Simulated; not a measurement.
# SiC2N4: a listed cell, distorted in several ways

A set of self-consistent runs on SiC2N4 under moves of single atoms, swapped elements, distortions that keep the symmetry, to map its energy surface near the listed cell.

Computed with an electronic-structure code (DFT PBE, scalar-relativistic, plane waves, PAW, unless a step's input says otherwise).

**1. The starting structure**

Symmetry: Pn-3m, No. 224, cubic system. Conventional cell: a = 6.189 Å, b = 6.189 Å, c = 6.189 Å, α = 90.00°, β = 90.00°, γ = 90.00°. Si (site symmetry -43m) is surrounded by 4 N at 1.58 Å. C (site symmetry -3m) has 2 N at 1.10 Å as nearest neighbours. N (site symmetry 3m) is surrounded by 1 C at 1.10 Å.

Structure file:

```xyz
14
Lattice="6.1885 0.0000 0.0000 0.0000 6.1885 0.0000 0.0000 0.0000 6.1885" Properties=species:S:1:pos:R:3 pbc="T T T"
Si    0.0000    0.0000    0.0000
Si    3.0943    3.0943    3.0943
C     4.6414    4.6414    4.6414
C     4.6414    1.5471    1.5471
C     1.5471    1.5471    4.6414
C     1.5471    4.6414    1.5471
N     5.2788    5.2788    5.2788
N     4.0040    2.1845    2.1845
N     0.9097    0.9097    5.2788
N     2.1845    4.0040    2.1845
N     5.2788    0.9097    0.9097
N     4.0040    4.0040    4.0040
N     0.9097    5.2788    0.9097
N     2.1845    2.1845    4.0040
```

The structure comes from the Crystallography Open Database.

**2. One element swapped, cell strained: C → Pb, first probe**

The change: Pb takes all sites of C, and lengths are scaled by 1.154 as a first guess of the size; strain xx, yy, zz, yz, xz, xy = -2.6, -2.6, -2.6, +0.0, +0.0, +0.0 %.

The input, input.yaml:

```yaml
crystal:
  lattice:
    - [6.9545830133, 0.0, 0.0]
    - [0.0, 6.9545830133, 0.0]
    - [0.0, 0.0, 6.9545830133]
  atoms:
    - { symbol: Si, position: [0.0, 0.0, 0.0] }
    - { symbol: Si, position: [0.5, 0.5, 0.5] }
    - { symbol: Pb, position: [0.75, 0.75, 0.75] }
    - { symbol: Pb, position: [0.75, 0.25, 0.25] }
    - { symbol: Pb, position: [0.25, 0.25, 0.75] }
    - { symbol: Pb, position: [0.25, 0.75, 0.25] }
    - { symbol: "N", position: [0.853, 0.853, 0.853] }
    - { symbol: "N", position: [0.647, 0.353, 0.353] }
    - { symbol: "N", position: [0.147, 0.147, 0.853] }
    - { symbol: "N", position: [0.353, 0.647, 0.353] }
    - { symbol: "N", position: [0.853, 0.147, 0.147] }
    - { symbol: "N", position: [0.647, 0.647, 0.647] }
    - { symbol: "N", position: [0.147, 0.853, 0.147] }
    - { symbol: "N", position: [0.353, 0.353, 0.647] }
basis:
  ecutwfc: 420
kpoints:
  mp_grid: { grid: [4, 4, 4] }
hamiltonian:
  xc: pbe
scf:
  occupations: { method: gaussian, width: 0.1 }
output:
  forces: true
  stress: true
  eigenvalues: true
```

Command:

```sh
> dft run input.yaml --threads 2 --pin off --max-ram 2662MiB --backend cpu --events-out ev --progress --plain --runs-dir out
```

Output, shortened:

```text
Warning: RAYON_NUM_THREADS=2 ignored (pool sized by the plan → 2); use --threads N
[...]
Pseudopotentials: kind: paw
Pseudopotential: Si, paw, valence charge 4, recommended cutoff 420 eV (normal), Si.paw
Pseudopotential: Pb, paw, valence charge 14, recommended cutoff 420 eV (normal), Pb.paw
Pseudopotential: N, paw, valence charge 5, recommended cutoff 420 eV (normal), N.paw
Functional definition: PBE
[...]
Crystal: 14 atoms, lattice volume = 336.367 Å³
Basis set: ecut = 420 eV, 6619 PW (Γ), exchange–correlation on 96×96×96 points (8 copies of the dense FFT grid, shifted against one another)
Bands: 66, of which v1, the nominal top of the filled ones, is band 52 counted from 1 (51 counted from 0)
Symmetry: 48 space group operations
Space group: Pn-3m (ITA 224), of the structure as read, at distance tolerance 7.0e-5 Å
k-points: 10 of 64
[...]
SCF iter   1: F=—  HF=-51758.339741 eV  |F-HF|=—  |Δ(HF+E_count)|=         —  Δρ=9.21e-2  dr2=2.88e1  ethr=1.77e-3  ⟨swp⟩=17.1  Hψ=5905  notcnv=0  defer=3
[...]
SCF iter  10: F=-51749.923322 eV  HF=-51749.923322 eV  |F-HF|=6.10e-8  |Δ(HF+E_count)|=   2.51e-7  Δρ=4.47e-6  dr2=9.70e-8  ethr=9.62e-11  ⟨swp⟩=24.6  Hψ=7189  notcnv=0
[...]
SCF converged after 10 iterations
Free energy (F): -51749.923322 eV
[...]
E sigma→0 (E₀):  -51749.911833 eV
Entropy (-TS):   -0.022978 eV (-1.641 meV/atom)
Fermi energy:    6.426024 eV
[...]
--- Forces (eV/Å), atoms counted from 1 ---
  atom   1  Si    -0.00000000     0.00000000    -0.00000000
  atom   2  Si     0.00000000     0.00000000    -0.00000000
  atom   3  Pb     0.00000000    -0.00000000    -0.00000000
  atom   4  Pb     0.00000000     0.00000000     0.00000000
  atom   5  Pb     0.00000000    -0.00000000    -0.00000000
  atom   6  Pb     0.00000000    -0.00000000    -0.00000000
  atom   7  N     76.82469784    76.82469784    76.82469784
  atom   8  N    -76.82469784    76.82469784    76.82469784
[...]
--- Stress (GPa, compression-positive) ---
      206.424365      -0.000000       0.000000
       -0.000000     206.424365       0.000000
       -0.000000       0.000000     206.424365
  P = ⅓ Tr σ = 206.4244 GPa (2064.244 kbar)
--- Band table (eV; the first three rows and the last of 10) ---
[...]
```

It took 7.2 s on 2 threads of an x86-64 CPU, shared host; peak memory 0.73 GiB.

**3. Substitution of an element, cell strained: C → Pb**

input.yaml, as its differences from that of step 2:

```diff
@@ -23,3 +23,3 @@
 kpoints:
-  mp_grid: { grid: [4, 4, 4] }
+  mp_grid: { grid: [6, 6, 6] }
 hamiltonian:
```

Command:

```sh
> dft run input.yaml --threads 2 --pin off --max-ram 2662MiB --backend cpu --events-out ev --progress --plain --runs-dir out
```

Output, shortened:

```text
Warning: RAYON_NUM_THREADS=2 ignored (pool sized by the plan → 2); use --threads N
[...]
Pseudopotentials: kind: paw
Pseudopotential: Si, paw, valence charge 4, recommended cutoff 420 eV (normal), Si.paw
Pseudopotential: Pb, paw, valence charge 14, recommended cutoff 420 eV (normal), Pb.paw
Pseudopotential: N, paw, valence charge 5, recommended cutoff 420 eV (normal), N.paw
Functional definition: PBE
[...]
Crystal: 14 atoms, lattice volume = 336.367 Å³
Basis set: ecut = 420 eV, 6619 PW (Γ), exchange–correlation on 96×96×96 points (8 copies of the dense FFT grid, shifted against one another)
Bands: 66, of which v1, the nominal top of the filled ones, is band 52 counted from 1 (51 counted from 0)
Symmetry: 48 space group operations
Space group: Pn-3m (ITA 224), of the structure as read, at distance tolerance 7.0e-5 Å
k-points: 20 of 216
[...]
SCF converged after 10 iterations
Free energy (F): -51749.922808 eV
[...]
E sigma→0 (E₀):  -51749.911150 eV
Entropy (-TS):   -0.023317 eV (-1.666 meV/atom)
Fermi energy:    6.419808 eV
[...]
--- Forces (eV/Å), atoms counted from 1 ---
  atom   1  Si     0.00000000     0.00000000     0.00000000
  atom   2  Si     0.00000000     0.00000000     0.00000000
  atom   3  Pb     0.00000000    -0.00000000    -0.00000000
  atom   4  Pb     0.00000000    -0.00000000     0.00000000
  atom   5  Pb     0.00000000    -0.00000000     0.00000000
  atom   6  Pb     0.00000000    -0.00000000    -0.00000000
  atom   7  N     76.83462725    76.83462725    76.83462725
  atom   8  N    -76.83462725    76.83462725    76.83462725
[...]
--- Stress (GPa, compression-positive) ---
      206.478149       0.000000      -0.000000
        0.000000     206.478149       0.000000
        0.000000       0.000000     206.478149
  P = ⅓ Tr σ = 206.4781 GPa (2064.781 kbar)
--- Band table (eV; the first three rows and the last of 20) ---
[...]
```

Run time: 14 s. Hardware: 2 threads of an x86-64 CPU, shared host; peak memory 0.84 GiB.

**4. One atom moved**

Against the listed cell: atom 3 (C) moved by 0.38 Å.

The input, input.yaml:

```yaml
crystal:
  lattice:
    - [6.1885, 0.0, 0.0]
    - [0.0, 6.1885, 0.0]
    - [0.0, 0.0, 6.1885]
  atoms:
    - { symbol: Si, position: [0.0, 0.0, 0.0] }
    - { symbol: Si, position: [0.5, 0.5, 0.5] }
    - { symbol: C, position: [0.75, 0.8105962673, 0.75] }
    - { symbol: C, position: [0.75, 0.25, 0.25] }
    - { symbol: C, position: [0.25, 0.25, 0.75] }
    - { symbol: C, position: [0.25, 0.75, 0.25] }
    - { symbol: "N", position: [0.853, 0.853, 0.853] }
    - { symbol: "N", position: [0.647, 0.353, 0.353] }
    - { symbol: "N", position: [0.147, 0.147, 0.853] }
    - { symbol: "N", position: [0.353, 0.647, 0.353] }
    - { symbol: "N", position: [0.853, 0.147, 0.147] }
    - { symbol: "N", position: [0.647, 0.647, 0.647] }
    - { symbol: "N", position: [0.147, 0.853, 0.147] }
    - { symbol: "N", position: [0.353, 0.353, 0.647] }
basis:
  ecutwfc: 420
kpoints:
  mp_grid: { grid: [4, 4, 4] }
hamiltonian:
  xc: pbe
scf:
  occupations: { method: gaussian, width: 0.02 }
output:
  forces: true
  stress: true
  eigenvalues: true
  write_density: true
  write_potential: true
  elf: true
  volumetric_format: npy
```

Command:

```sh
> dft run input.yaml --threads 2 --pin off --max-ram 2662MiB --backend cpu --events-out ev --progress --plain --runs-dir out
```

Output, shortened:

```text
Warning: RAYON_NUM_THREADS=2 ignored (pool sized by the plan → 2); use --threads N
[...]
Pseudopotentials: kind: paw
Pseudopotential: Si, paw, valence charge 4, recommended cutoff 420 eV (normal), Si.paw
Pseudopotential: C, paw, valence charge 4, recommended cutoff 420 eV (normal), C.paw
Pseudopotential: N, paw, valence charge 5, recommended cutoff 420 eV (normal), N.paw
Functional definition: PBE
[...]
Crystal: 14 atoms, lattice volume = 237.004 Å³
Basis set: ecut = 420 eV, 4625 PW (Γ), exchange–correlation on 90×90×90 points (8 copies of the dense FFT grid, shifted against one another)
Bands: 46, of which v1, the nominal top of the filled ones, is band 32 counted from 1 (31 counted from 0)
Symmetry: 2 space group operations
Space group: Cm (ITA 8), of the structure as read, at distance tolerance 6.2e-5 Å
k-points: 24 of 64 (time reversal used)
[...]
SCF iter   9: F=-5336.517224 eV  HF=-5336.517224 eV  |F-HF|=1.27e-9  |Δ(HF+E_count)|=   9.16e-8  Δρ=1.84e-6  dr2=8.71e-9  ethr=1.56e-10  ⟨swp⟩=18.2  Hψ=9836  notcnv=0
[...]
SCF converged after 9 iterations
Free energy (F): -5336.517224 eV
[...]
E sigma→0 (E₀):  -5336.517224 eV
Fermi energy:    2.596138 eV
[...]
--- Forces (eV/Å), atoms counted from 1 ---
  atom   1  Si     1.88059118     1.34804893     1.88059118
  atom   2  Si     1.05874096     1.76538154     1.05874096
  atom   3  C    -40.03994313   -24.53297863   -40.03994313
  atom   4  C     -0.56729003     0.49032912     0.46949827
  atom   5  C      0.46949827     0.49032912    -0.56729003
  atom   6  C      0.56523246    -0.71210206     0.56523246
  atom   7  N     34.71741245    16.13750942    34.71741245
  atom   8  N     -4.91908664     4.61140500     4.74725657
[...]
--- Stress (GPa, compression-positive) ---
       52.843215      -0.766601       9.743169
       -0.766606      36.116562      -0.766606
        9.743169      -0.766601      52.843215
  P = ⅓ Tr σ = 47.2677 GPa (472.677 kbar)
--- Band table (eV; the first three rows and the last of 24) ---
[...]
```

It took 8.2 s on 2 threads of an x86-64 CPU, shared host; peak memory 0.58 GiB.

Axes a, b and c in the maps are those of this run's conventional cell (a, b, c = 8.752, 8.752, 6.189 Å).

Density in a lattice plane of the grid's cell (edges 8.75 and 6.19 Å, at 0.000 of the third edge), which holds Si and C and N.

Ten even steps from ' ' (0.00 e/Å³) to '@' (5.01 e/Å³):
```
  ..--++==::                        ..--==++--..
  ..==####++::..                ..::==@@@@##==..
    ::++##**==--::..          ..::==--**##==::  
      ..::--==**##++::      ::==++==::....      
          ..::++####==..  ..==####==..          
              ::==++--..  ..--====::            
                  ....      ....                
                                                
                                                
                                                
                                                
                                                
                                                
    ....                                  ....  
```
Columns run along the first of these edges and rows up along the second, over one cell in 24 and 14 even steps from the bottom left corner. Atoms in the plane (fractional): Si at (0.00, 0.00), Si at (0.50, 0.50), C at (0.75, 0.81), C at (0.25, 0.75), N at (0.85, 0.85), N at (0.35, 0.65), N at (0.65, 0.65), N at (0.15, 0.85).

ELF in the same plane.

Ten even steps from ' ' (0.00) to '@' (0.92):
```
  **@@%%##%%##--..          ..==**##%%%%**%%@@**
::%%@@--::%%%%++====::    ..--**%%++--%%::--@@%%
..**%%####%%..++%%##**::  --**##%%##  ##%%##%%++
  --####%%++..%%####%%++..**%%++**@@**++####**::
  ..----==++%%%%::--@@##::%%@@--::%%##::......  
        ..==##%%##%%@@**  **@@%%%%@@##::        
          ::++##%%%%**..--..++##%%%%##--        
            ..::::::..      ..::------..        
                    ....::....                  
                      ......                    
....                                          ..
::....                                      ..::
    ..::::::..                      ..........  
==..**%%%%##++..                ::==++++**%%**..
```
Columns run along the first of these edges and rows up along the second, over one cell in 24 and 14 even steps from the bottom left corner. Atoms in the plane (fractional): Si at (0.00, 0.00), Si at (0.50, 0.50), C at (0.75, 0.81), C at (0.25, 0.75), N at (0.85, 0.85), N at (0.35, 0.65), N at (0.65, 0.65), N at (0.15, 0.85).

Both are smooth fields of the valence electrons: close to the nuclei they are not physical.

The highest ELF values outside the cores: 0.93 on the N–Si line, 0.7 Å from N; 0.90 beside N, off the lines to its neighbours, 0.7 Å from N; 0.88 between the atoms, 0.6 Å from C.

(Continued in part 2 of 2.)
